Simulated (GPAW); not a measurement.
A run of GPAW 26.7.0 is set up as follows.

File run.py:

```python
import numpy as np
from ase.io import read, write
from ase.optimize import BFGS
from gpaw import GPAW, PW, setup_paths

setup_paths.insert(0, '.')

atoms = read('POSCAR')
atoms.pbc = (True, True, False)

calc = GPAW(mode=PW(450),
            xc='PBEsol',
            kpts={'size': (6, 6, 1), 'gamma': True},
            occupations={'name': 'fermi-dirac', 'width': 0.05},
            nbands=70,
            convergence={'density': 1e-05, 'energy': 1e-05},
            maxiter=150,
            poissonsolver={'dipolelayer': 'xy'},
            txt='gpaw.txt')
atoms.calc = calc
opt = BFGS(atoms, trajectory='relax.traj', logfile='-')
done = opt.run(fmax=0.02, steps=60)
calc.write('gs.gpw')
write('result.traj', atoms)
print('Converged:', done)
print('Cell:', atoms.cell.cellpar().round(4))
print('Volume:', round(atoms.get_volume(), 4))
print(atoms.get_scaled_positions().round(5))

v = calc.get_electrostatic_potential().mean(axis=(0, 1))
z = np.arange(len(v)) * atoms.cell[2, 2] / len(v)
ef = calc.get_fermi_level()
np.savetxt('planar.dat', np.c_[z, v], fmt='%.4f')
below, above = np.interp([1.5, atoms.cell[2, 2] - 1.5], z, v) - ef
print(f'Work functions: bottom {below:.4f} eV, top {above:.4f} eV')
print('Dipole moment:', *calc.get_dipole_moment().round(5), 'e A')
```

Contents of POSCAR:

```
PtS2
1.0
    3.5431994758      0.0000000000      0.0000000000
   -1.7715997379      3.0685007567      0.0000000000
    0.0000000000      0.0000000000     27.5970000000
S Pt S Pt S Pt S
1 1 2 1 2 1 1
Direct
    0.6666666667      0.3333333334      0.2717686705
    0.0000000000      0.0000000000      0.3174149364
    0.3333333333      0.6666666666      0.3630612023
    0.6666666667      0.3333333334      0.4543537341
    0.0000000000      0.0000000000      0.5000000000
    0.3333333333      0.6666666666      0.5456462659
    0.6666666667      0.3333333334      0.6369387977
    0.0000000000      0.0000000000      0.6825850636
    0.3333333333      0.6666666666      0.7282313295
```

Potentials or basis: PAW data sets generated in the run's folder for this functional, pw.

Launch:

```console
$ gpaw-setup -f PBEsol Pt S
$ OMP_NUM_THREADS=1 python run.py
```

Question: Estimate the energy gained by relaxing.

Answer: 8.4 meV/atom.

Question: Predict the ionisation potential of the upper face.

Answer: 5.65 eV.

Question: What does it give for the work function of the lower face?

Answer: 5.17 eV.

Step by step:
| step | energy change (eV) | largest force (eV/Å) |
| --- | --- | --- |
| 1 | 0.0000 | 0.6336 |
| 2 | -0.0249 | 0.5047 |
| 3 | -0.0749 | 0.1341 |
| 4 | -0.0756 | 0.0730 |
| 5 | -0.0760 | 0.0170 |

Caveat: the cutoff is short for stress and forces, so pressures can be off by a GPa or more; the real-space grid changes only in steps as the cell moves.

Time and hardware: the PBEsol relaxation behind this (9 atoms in its input) needed 6.8 min (wall time) on one thread of Arm Neoverse V1. The host was shared with other jobs.
